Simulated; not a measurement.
**C3H9Sc: a spread of methods and bases**

How do the results and run time of C3H9Sc respond when the settings are drawn wide?

The runs use an electronic-structure code, Gaussian basis; the settings change from run to run.

**1. The molecule**

The geometry comes from an earlier relaxation with PBE0-D4 in a triple-zeta def2 set; it is a stationary point, not always the lowest conformer.

13 atoms, charge 0, spin multiplicity 1.

Atoms are counted from 1 here; the program's logs count them from 0.

Bond lengths: C1–Sc2 2.185 Å, C1–H5 1.100 Å, C1–H6 1.098 Å, C1–H7 1.098 Å, Sc2–C3 2.185 Å, Sc2–C4 2.185 Å, C3–H8 1.098 Å, C3–H9 1.098 Å, C3–H10 1.100 Å, C4–H11 1.100 Å, C4–H12 1.098 Å, C4–H13 1.098 Å. Angles: Sc2–C1–H5 112.6°, Sc2–C1–H6 111.3°, Sc2–C1–H7 112.4°, H5–C1–H6 106.2°, H5–C1–H7 106.7°, H6–C1–H7 107.3°, C1–Sc2–C3 117.5°, C1–Sc2–C4 117.6°, C3–Sc2–C4 117.6°, Sc2–C3–H8 111.5°, Sc2–C3–H9 112.2°, Sc2–C3–H10 112.5°, H8–C3–H9 107.3°, H8–C3–H10 106.3°, H9–C3–H10 106.6°, Sc2–C4–H11 112.6°, Sc2–C4–H12 111.5°, Sc2–C4–H13 112.1° and more.

**2. B3LYP/cc-pVTZ-DK**

File in.yaml:

```yaml
crystal:
  periodic: [false, false, false]
  atoms:
    - {symbol: C, position_ang: [-0.750274, 1.920296, -0.635396]}
    - {symbol: Sc, position_ang: [0.240824, 0.008176, -0.269330]}
    - {symbol: C, position_ang: [1.613420, -0.107905, 1.426152]}
    - {symbol: C, position_ang: [-0.827895, -1.811787, -0.832914]}
    - {symbol: H, position_ang: [-0.205994, 2.546922, -1.357154]}
    - {symbol: H, position_ang: [-0.827676, 2.511816, 0.286768]}
    - {symbol: H, position_ang: [-1.766944, 1.795428, -1.029929]}
    - {symbol: H, position_ang: [1.382121, -0.963464, 2.074434]}
    - {symbol: H, position_ang: [1.578268, 0.794466, 2.050096]}
    - {symbol: H, position_ang: [2.660498, -0.232342, 1.113263]}
    - {symbol: H, position_ang: [-0.506359, -2.206000, -1.808000]}
    - {symbol: H, position_ang: [-1.908683, -1.635677, -0.913285]}
    - {symbol: H, position_ang: [-0.681306, -2.619939, -0.104716]}
basis:
  gaussian: {orbitals: cc-pVTZ-DK}
hamiltonian: {xc: {name: B3LYP}}
output: {forces: true}
```

Command:

```console
dft run in.yaml --threads 4 --pin off --events-out ev --progress --plain --max-ram 10444MiB
```

Log:

```text
Functional definition: B3LYP
  name "B3LYP"
  cite "Stephens, Devlin, Chabalowski & Frisch, J. Phys. Chem. 98, 11623 (1994) doi:10.1021/j100096a001"
  cite "Becke, Phys. Rev. A 38, 3098 (1988) doi:10.1103/PhysRevA.38.3098"
  cite "Lee, Yang & Parr, Phys. Rev. B 37, 785 (1988) doi:10.1103/PhysRevB.37.785"
  cite "Vosko, Wilk & Nusair, Can. J. Phys. 58, 1200 (1980) doi:10.1139/p80-159"
  parameter a0 = 0.2
  parameter ax = 0.72
  parameter ac = 0.81
  exchange = (1 - a0 - ax)*slater_x + ax*b88_x + a0*exact_x
  correlation = (1 - ac)*vwn_rpa_c + ac*lyp_c
1573 factors; their error is unknown
mean field evaluation 1: about -24034.9114 eV, gradient 1.0e2 eV
mean field evaluation 2: about -23964.1303 eV, gradient 1.8e2 eV
mean field evaluation 4: about -24057.5999 eV, gradient 1.1e1 eV
mean field evaluation 8: about -24057.9363 eV, gradient 2.0e-1 eV
mean field evaluation 16: about -24057.9597 eV, gradient 5.7e-4 eV
mean field -24057.95972222 eV, -884.1137127207 hartree, gradient 1.9e-5 eV, S^2 0.000000; 0 other end points of the search recorded, 0 dependent functions left out
the calculation of the forces begins
reference -24057.96009953 eV, -884.1137265867 hartree; 24, 24 occupied and 260, 260 virtual orbitals, 1573 factors
Total energy: -24057.96009953 eV, -884.1137265867 hartree
Relativity: scalar
Atom 0 at    -0.750274     1.920296    -0.635396 Å, force    -0.112139     0.180898    -0.020942 eV/Å
Atom 1 at     0.240824     0.008176    -0.269330 Å, force     0.071762     0.003609    -0.079569 eV/Å
Atom 2 at     1.613420    -0.107905     1.426152 Å, force     0.114636    -0.011278     0.178802 eV/Å
Atom 3 at    -0.827895    -1.811787    -0.832914 Å, force    -0.114018    -0.174923    -0.033508 eV/Å
Atom 4 at    -0.205994     2.546922    -1.357154 Å, force    -0.021245    -0.029807     0.029951 eV/Å
Atom 5 at    -0.827676     2.511816     0.286768 Å, force     0.000065    -0.022819    -0.048834 eV/Å
Atom 6 at    -1.766944     1.795428    -1.029929 Å, force     0.051313     0.014807     0.018666 eV/Å
Atom 7 at     1.382121    -0.963464     2.074434 Å, force     0.016911     0.042129    -0.026007 eV/Å
Atom 8 at     1.578268     0.794466     2.050096 Å, force     0.007863    -0.044526    -0.025225 eV/Å
Atom 9 at     2.660498    -0.232342     1.113263 Å, force    -0.042350     0.005162     0.008025 eV/Å
Atom 10 at    -0.506359    -2.206000    -1.808000 Å, force    -0.009235     0.018446     0.036617 eV/Å
Atom 11 at    -1.908683    -1.635677    -0.913285 Å, force     0.046849    -0.014625     0.001243 eV/Å
Atom 12 at    -0.681306    -2.619939    -0.104716 Å, force    -0.010414     0.032929    -0.039217 eV/Å
Dipole moment:     0.252620     0.009241    -0.280294 e Å
```

Wall time 7 s (4 threads of Intel Xeon Platinum 8259CL at 2.50GHz, shared host); peak memory 0.93 GiB.

Largest force 0.214 eV/Å, dipole 1.81 D.

**3. wB97/cc-pVDZ**

Options: atoms shaken by 0.08 Å.

File in.yaml:

```yaml
crystal:
  periodic: [false, false, false]
  atoms:
    - {symbol: C, position_ang: [-0.858871, 2.018851, -0.498746]}
    - {symbol: Sc, position_ang: [0.184740, -0.204105, -0.321931]}
    - {symbol: C, position_ang: [1.736483, -0.031278, 1.218168]}
    - {symbol: C, position_ang: [-0.909248, -1.666075, -0.824405]}
    - {symbol: H, position_ang: [-0.189943, 2.492797, -1.473506]}
    - {symbol: H, position_ang: [-0.748351, 2.467746, 0.369233]}
    - {symbol: H, position_ang: [-1.859256, 1.800987, -0.902151]}
    - {symbol: H, position_ang: [1.281402, -1.014936, 2.109701]}
    - {symbol: H, position_ang: [1.608885, 0.712446, 1.915450]}
    - {symbol: H, position_ang: [2.569268, -0.298139, 1.135552]}
    - {symbol: H, position_ang: [-0.575556, -2.039108, -1.698665]}
    - {symbol: H, position_ang: [-1.919068, -1.560524, -0.990792]}
    - {symbol: H, position_ang: [-0.637900, -2.675465, -0.055324]}
basis:
  gaussian: {orbitals: cc-pVDZ}
hamiltonian: {xc: {name: wB97}}
```

Same command.

Log:

```text
Functional definition: wB97
  name "wB97"
  cite "Chai & Head-Gordon, J. Chem. Phys. 128, 084106 (2008) doi:10.1063/1.2834918"
  cite "Becke, J. Chem. Phys. 107, 8554 (1997) doi:10.1063/1.475007"
  parameter omega = 0.4/bohr
  parameter cx1 = 1.13116
  parameter cx2 = -2.74915
  parameter cx3 = 12.0900
  parameter cx4 = -5.71642
  parameter css1 = -2.55352
  parameter css2 = 11.8926
  parameter css3 = -26.9452
  parameter css4 = 17.0927
  parameter cos1 = 3.99051
  parameter cos2 = -17.0066
  parameter cos3 = 1.07292
  parameter cos4 = 8.88211
  # The coefficients of nought are those of the uniform gas.
  exchange = spin_sum(e_x_unif_sr(omega)*poly(b97_u_x, 1, cx1, cx2, cx3, cx4)) + exact_x_lr(omega)
  correlation = spin_sum(e_c_pw_same_spin*poly(b97_u_same, 1, css1, css2, css3, css4))
      + integral(e_c_pw_opposite_spin*poly(b97_u_opposite, 1, cos1, cos2, cos3, cos4))
1499 factors; their error is unknown
547 factors; integrals over basis functions are off by at most 1.9e-5 eV
mean field evaluation 1: about -23943.1787 eV, gradient 5.8e1 eV
mean field evaluation 2: about -23946.6166 eV, gradient 4.7e1 eV
mean field evaluation 4: about -23952.0096 eV, gradient 1.7e0 eV
mean field evaluation 8: about -23952.0328 eV, gradient 9.8e-2 eV
mean field evaluation 16: about -23951.9929 eV, gradient 7.1e-4 eV
mean field -23951.99285200 eV, -880.2195020673 hartree, gradient 4.1e-5 eV, S^2 0.000000; 0 other end points of the search recorded, 0 dependent functions left out
reference -23951.99282390 eV, -880.2195010345 hartree; 24, 24 occupied and 106, 106 virtual orbitals, 1499 factors
Total energy: -23951.99282390 eV, -880.2195010345 hartree
```

Wall time 4.4 s (4 threads of Intel Xeon Platinum 8259CL at 2.50GHz, shared host).

**4. B2GP-PLYP/def2-SVP**

This run has atoms shaken by 0.08 Å, high accuracy.

File in.yaml:

```yaml
crystal:
  periodic: [false, false, false]
  atoms:
    - {symbol: C, position_ang: [-0.796498, 1.874180, -0.571119]}
    - {symbol: Sc, position_ang: [0.317374, 0.061589, -0.321991]}
    - {symbol: C, position_ang: [1.688084, -0.161422, 1.449755]}
    - {symbol: C, position_ang: [-0.715536, -1.839598, -0.959581]}
    - {symbol: H, position_ang: [-0.286516, 2.670508, -1.381837]}
    - {symbol: H, position_ang: [-0.803828, 2.536561, 0.357045]}
    - {symbol: H, position_ang: [-1.761735, 1.682170, -1.092847]}
    - {symbol: H, position_ang: [1.424729, -0.786891, 2.057567]}
    - {symbol: H, position_ang: [1.535815, 0.840357, 2.393942]}
    - {symbol: H, position_ang: [2.651943, -0.214893, 1.043495]}
    - {symbol: H, position_ang: [-0.281977, -2.214641, -1.854961]}
    - {symbol: H, position_ang: [-1.918836, -1.605923, -0.938820]}
    - {symbol: H, position_ang: [-0.714015, -2.585191, -0.008030]}
basis:
  gaussian: {orbitals: def2-SVP}
hamiltonian: {xc: {name: B2GP-PLYP}}
accuracy: high
```

The command is unchanged.

Log:

```text
Functional definition: B2GP-PLYP
  name "B2GP-PLYP"
  cite "Karton, Tarnopolsky, Lamère, Schatz & Martin, J. Phys. Chem. A 112, 12868 (2008) doi:10.1021/jp801805p"
  cite "Becke, Phys. Rev. A 38, 3098 (1988) doi:10.1103/PhysRevA.38.3098"
  cite "Lee, Yang & Parr, Phys. Rev. B 37, 785 (1988) doi:10.1103/PhysRevB.37.785"
  parameter a = 0.65
  parameter c = 0.36
  exchange = (1 - a)*b88_x + a*exact_x
  correlation = (1 - c)*lyp_c + c*(mp2_os + mp2_ss)
2966 factors; integrals over basis functions are off by at most 2.9e-8 eV
mean field evaluation 1: about -23919.6236 eV, gradient 6.0e1 eV
mean field evaluation 2: about -23919.6245 eV, gradient 6.0e1 eV
mean field evaluation 4: about -23929.2226 eV, gradient 4.0e0 eV
mean field evaluation 8: about -23929.2919 eV, gradient 1.4e-1 eV
mean field evaluation 16: about -23929.2920 eV, gradient 4.7e-5 eV
mean field -23929.29197543 eV, -879.3852602405 hartree, gradient 8.7e-8 eV, S^2 0.000000; 0 other end points of the search recorded, 0 dependent functions left out
8 core orbitals not correlated: weight in the atoms' cores, before any rotation towards them, 1.000 or more for the frozen orbitals, at most 0.000 for the correlated occupied ones
reference -23929.29200537 eV, -879.3852613406 hartree; 16, 16 occupied and 94, 94 virtual orbitals, 2966 factors
second order -21.14481959 eV of doubles, -0.00000000 eV of singles
Total energy: -23936.90414042 eV, -879.6650021440 hartree
```

Wall time 7 s (4 threads of Intel Xeon Platinum 8259CL at 2.50GHz, shared host); peak memory 0.57 GiB.

**5. r2SCAN50/def2-mTZVP**

This run has atoms shaken by 0.15 Å.

File in.yaml:

```yaml
crystal:
  periodic: [false, false, false]
  atoms:
    - {symbol: C, position_ang: [-0.763304, 1.867781, -0.722502]}
    - {symbol: Sc, position_ang: [0.196315, -0.120975, -0.500341]}
    - {symbol: C, position_ang: [1.473310, 0.093589, 1.627715]}
    - {symbol: C, position_ang: [-0.753810, -1.816560, -0.862595]}
    - {symbol: H, position_ang: [-0.144139, 2.575247, -1.188324]}
    - {symbol: H, position_ang: [-1.013750, 2.522480, 0.335399]}
    - {symbol: H, position_ang: [-1.913961, 1.885620, -1.046330]}
    - {symbol: H, position_ang: [1.199217, -1.160136, 2.161461]}
    - {symbol: H, position_ang: [1.839078, 0.860623, 2.267924]}
    - {symbol: H, position_ang: [2.654815, -0.436124, 1.285630]}
    - {symbol: H, position_ang: [-0.443365, -2.235892, -1.510897]}
    - {symbol: H, position_ang: [-1.936055, -1.574045, -0.771424]}
    - {symbol: H, position_ang: [-0.977320, -2.550482, -0.275522]}
basis:
  gaussian: {orbitals: def2-mTZVP}
hamiltonian: {xc: {name: r2SCAN50}}
```

The command is unchanged.

Log:

```text
Functional definition: r2SCAN50
  name "r2SCAN50"
  cite "Bursch, Neugebauer, Ehlert & Grimme, J. Chem. Phys. 156, 134105 (2022) doi:10.1063/5.0086040"
  cite "Furness, Kaplan, Ning, Perdew & Sun, J. Phys. Chem. Lett. 11, 8208 (2020) doi:10.1021/acs.jpclett.0c02405"
  cite "Furness, Kaplan, Ning, Perdew & Sun, J. Phys. Chem. Lett. 11, 9248 (2020) doi:10.1021/acs.jpclett.0c03077"
  parent r2scan
  parameter a = 0.5
  parameter k0 = 0.174
  parameter k1 = 0.065
  parameter a1 = 4.9479
  exchange = (1 - a)*r2scan_x(k0 = k0, k1 = k1, a1 = a1) + a*exact_x
  correlation = r2scan_c
1638 factors; their error is unknown
mean field evaluation 1: about -23932.9608 eV, gradient 7.6e1 eV
mean field evaluation 2: about -23928.6422 eV, gradient 8.7e1 eV
mean field evaluation 4: about -23946.7337 eV, gradient 2.4e0 eV
mean field evaluation 8: about -23946.7530 eV, gradient 7.6e-2 eV
mean field evaluation 16: about -23946.9396 eV, gradient 1.3e-4 eV
mean field -23946.93963727 eV, -880.0337998509 hartree, gradient 5.1e-5 eV, S^2 0.000000; 0 other end points of the search recorded, 0 dependent functions left out
reference -23946.93964579 eV, -880.0338001640 hartree; 24, 24 occupied and 93, 93 virtual orbitals, 1638 factors
Total energy: -23946.93964579 eV, -880.0338001640 hartree
```

It took 2.3 s on 4 threads of Intel Xeon Platinum 8259CL at 2.50GHz, shared host.

**6. B2PLYP/def2-mTZVPP**

Set apart from the defaults: multiplicity 3.

File in.yaml:

```yaml
crystal:
  periodic: [false, false, false]
  atoms:
    - {symbol: C, position_ang: [-0.750274, 1.920296, -0.635396]}
    - {symbol: Sc, position_ang: [0.240824, 0.008176, -0.269330]}
    - {symbol: C, position_ang: [1.613420, -0.107905, 1.426152]}
    - {symbol: C, position_ang: [-0.827895, -1.811787, -0.832914]}
    - {symbol: H, position_ang: [-0.205994, 2.546922, -1.357154]}
    - {symbol: H, position_ang: [-0.827676, 2.511816, 0.286768]}
    - {symbol: H, position_ang: [-1.766944, 1.795428, -1.029929]}
    - {symbol: H, position_ang: [1.382121, -0.963464, 2.074434]}
    - {symbol: H, position_ang: [1.578268, 0.794466, 2.050096]}
    - {symbol: H, position_ang: [2.660498, -0.232342, 1.113263]}
    - {symbol: H, position_ang: [-0.506359, -2.206000, -1.808000]}
    - {symbol: H, position_ang: [-1.908683, -1.635677, -0.913285]}
    - {symbol: H, position_ang: [-0.681306, -2.619939, -0.104716]}
basis:
  gaussian: {orbitals: def2-mTZVPP}
magnetization: {spin_polarized: true, initial_magnetization: 2}
hamiltonian: {xc: {name: B2PLYP}}
```

The command is unchanged.

Log:

```text
Functional definition: B2PLYP
  name "B2PLYP"
  cite "Grimme, J. Chem. Phys. 124, 034108 (2006) doi:10.1063/1.2148954"
  cite "Becke, Phys. Rev. A 38, 3098 (1988) doi:10.1103/PhysRevA.38.3098"
  cite "Lee, Yang & Parr, Phys. Rev. B 37, 785 (1988) doi:10.1103/PhysRevB.37.785"
  parameter a = 0.53
  parameter c = 0.27
  exchange = (1 - a)*b88_x + a*exact_x
  correlation = (1 - c)*lyp_c + c*(mp2_os + mp2_ss)
1413 factors; integrals over basis functions are off by at most 1.2e-3 eV
mean field evaluation 1: about -23930.8561 eV, gradient 4.2e1 eV
mean field evaluation 2: about -23930.8891 eV, gradient 4.1e1 eV
mean field evaluation 4: about -23939.2275 eV, gradient 6.2e0 eV
mean field evaluation 8: about -23939.5032 eV, gradient 4.8e-1 eV
mean field evaluation 16: about -23939.5157 eV, gradient 1.4e-2 eV
mean field evaluation 32: about -23939.5162 eV, gradient 2.7e-5 eV
mean field evaluation 64: about -23939.2303 eV, gradient 6.4e0 eV
mean field -23939.51620402 eV, -879.7609937110 hartree, gradient 2.3e-8 eV, S^2 2.019262; 6 other end points of the search recorded, 0 dependent functions left out
8 core orbitals not correlated: weight in the atoms' cores, before any rotation towards them, 1.000 or more for the frozen orbitals, at most 0.000 for the correlated occupied ones
reference -23939.51643033 eV, -879.7610020277 hartree; 17, 15 occupied and 110, 112 virtual orbitals, 1413 factors
second order -24.12172875 eV of doubles, -0.00000000 eV of singles
Total energy: -23946.02929710 eV, -880.0003454667 hartree
```

It took 38 s on 4 threads of Intel Xeon Platinum 8259CL at 2.50GHz, shared host.

⟨S²⟩ 2.019.

**7. RPBE/def2-SVPD**

Options: charge +1, multiplicity 2, density fitting with def2-universal-jkfit, relativity set to scalar, the search for lower states set to full.

in.yaml, as its differences from that of step 6:

```diff
@@ -17,4 +17,7 @@
 basis:
-  gaussian: {orbitals: def2-mTZVPP}
-magnetization: {spin_polarized: true, initial_magnetization: 2}
-hamiltonian: {xc: {name: B2PLYP}}
+  gaussian: {orbitals: def2-SVPD, fitting: {mean_field: def2-universal-jkfit}}
+total_charge: 1
+magnetization: {spin_polarized: true, initial_magnetization: 1}
+hamiltonian: {xc: {name: RPBE}, pseudopotentials: {relativity: scalar}}
+scf: {lower_state_search: full}
+output: {forces: true}
```

Launched as before.

Log:

```text
Functional definition: RPBE
  name "RPBE"
  cite "Hammer, Hansen & Nørskov, Phys. Rev. B 59, 7413 (1999) doi:10.1103/PhysRevB.59.7413"
  cite "Perdew, Burke & Ernzerhof, Phys. Rev. Lett. 77, 3865 (1996) doi:10.1103/PhysRevLett.77.3865"
  parameter kappa = 0.804
  parameter beta = 0.06672455060314922
  exchange = rpbe_x(kappa = kappa, mu = beta*pi^2/3)
  correlation = pbe_c(beta = beta)
651 factors; integrals over basis functions are off by at most 2.5e-1 eV
mean field evaluation 1: about -23999.2773 eV, gradient 7.3e1 eV
mean field evaluation 2: about -23999.2769 eV, gradient 7.3e1 eV
mean field evaluation 4: about -23998.7551 eV, gradient 6.8e1 eV
mean field evaluation 8: about -24026.1782 eV, gradient 9.9e0 eV
mean field evaluation 16: about -24026.7898 eV, gradient 4.7e0 eV
mean field evaluation 32: about -24026.9451 eV, gradient 1.5e0 eV
mean field evaluation 64: about -23964.2913 eV, gradient 7.1e1 eV
mean field evaluation 96: about -24026.8506 eV, gradient 4.0e0 eV
mean field evaluation 128: about -24026.8470 eV, gradient 4.2e0 eV
mean field evaluation 160: about -24025.9101 eV, gradient 1.2e1 eV
mean field evaluation 192: about -24026.5334 eV, gradient 7.3e0 eV
mean field -24026.96619021 eV, -882.9747214275 hartree, gradient 1.9e-5 eV, S^2 0.754890; 16 other end points of the search recorded, 0 dependent functions left out
the calculation of the forces begins
reference -24026.96624483 eV, -882.9747234348 hartree; 24, 23 occupied and 142, 143 virtual orbitals, 651 factors
Total energy: -24026.96624483 eV, -882.9747234348 hartree
Relativity: scalar
Atom 0 at    -0.750274     1.920296    -0.635396 Å, force     0.105627     0.583012     0.272169 eV/Å
Atom 1 at     0.240824     0.008176    -0.269330 Å, force    -0.015175    -0.187654    -0.170230 eV/Å
Atom 2 at     1.613420    -0.107905     1.426152 Å, force     0.236662     0.472165     0.378115 eV/Å
Atom 3 at    -0.827895    -1.811787    -0.832914 Å, force    -0.587849    -1.106198    -0.411759 eV/Å
Atom 4 at    -0.205994     2.546922    -1.357154 Å, force     0.501566     0.024466    -0.335662 eV/Å
Atom 5 at    -0.827676     2.511816     0.286768 Å, force     0.097442     0.080979     0.543112 eV/Å
Atom 6 at    -1.766944     1.795428    -1.029929 Å, force    -0.445061    -0.532409    -0.175050 eV/Å
Atom 7 at     1.382121    -0.963464     2.074434 Å, force    -0.472632    -0.516803     0.058619 eV/Å
Atom 8 at     1.578268     0.794466     2.050096 Å, force    -0.177915     0.497190     0.131145 eV/Å
Atom 9 at     2.660498    -0.232342     1.113263 Å, force     0.358214    -0.022659    -0.534201 eV/Å
Atom 10 at    -0.506359    -2.206000    -1.808000 Å, force     0.458974     0.199159    -0.452370 eV/Å
Atom 11 at    -1.908683    -1.635677    -0.913285 Å, force    -0.421711     0.571101     0.094084 eV/Å
Atom 12 at    -0.681306    -2.619939    -0.104716 Å, force     0.361858    -0.062349     0.602027 eV/Å
Dipole moment:     0.104151    -0.132683    -0.249943 e Å
```

It took 22 s on 4 threads of Intel Xeon Platinum 8259CL at 2.50GHz, shared host.

Largest force 1.319 eV/Å, ⟨S²⟩ 0.755.

(Part 1 of 2 ends here.)
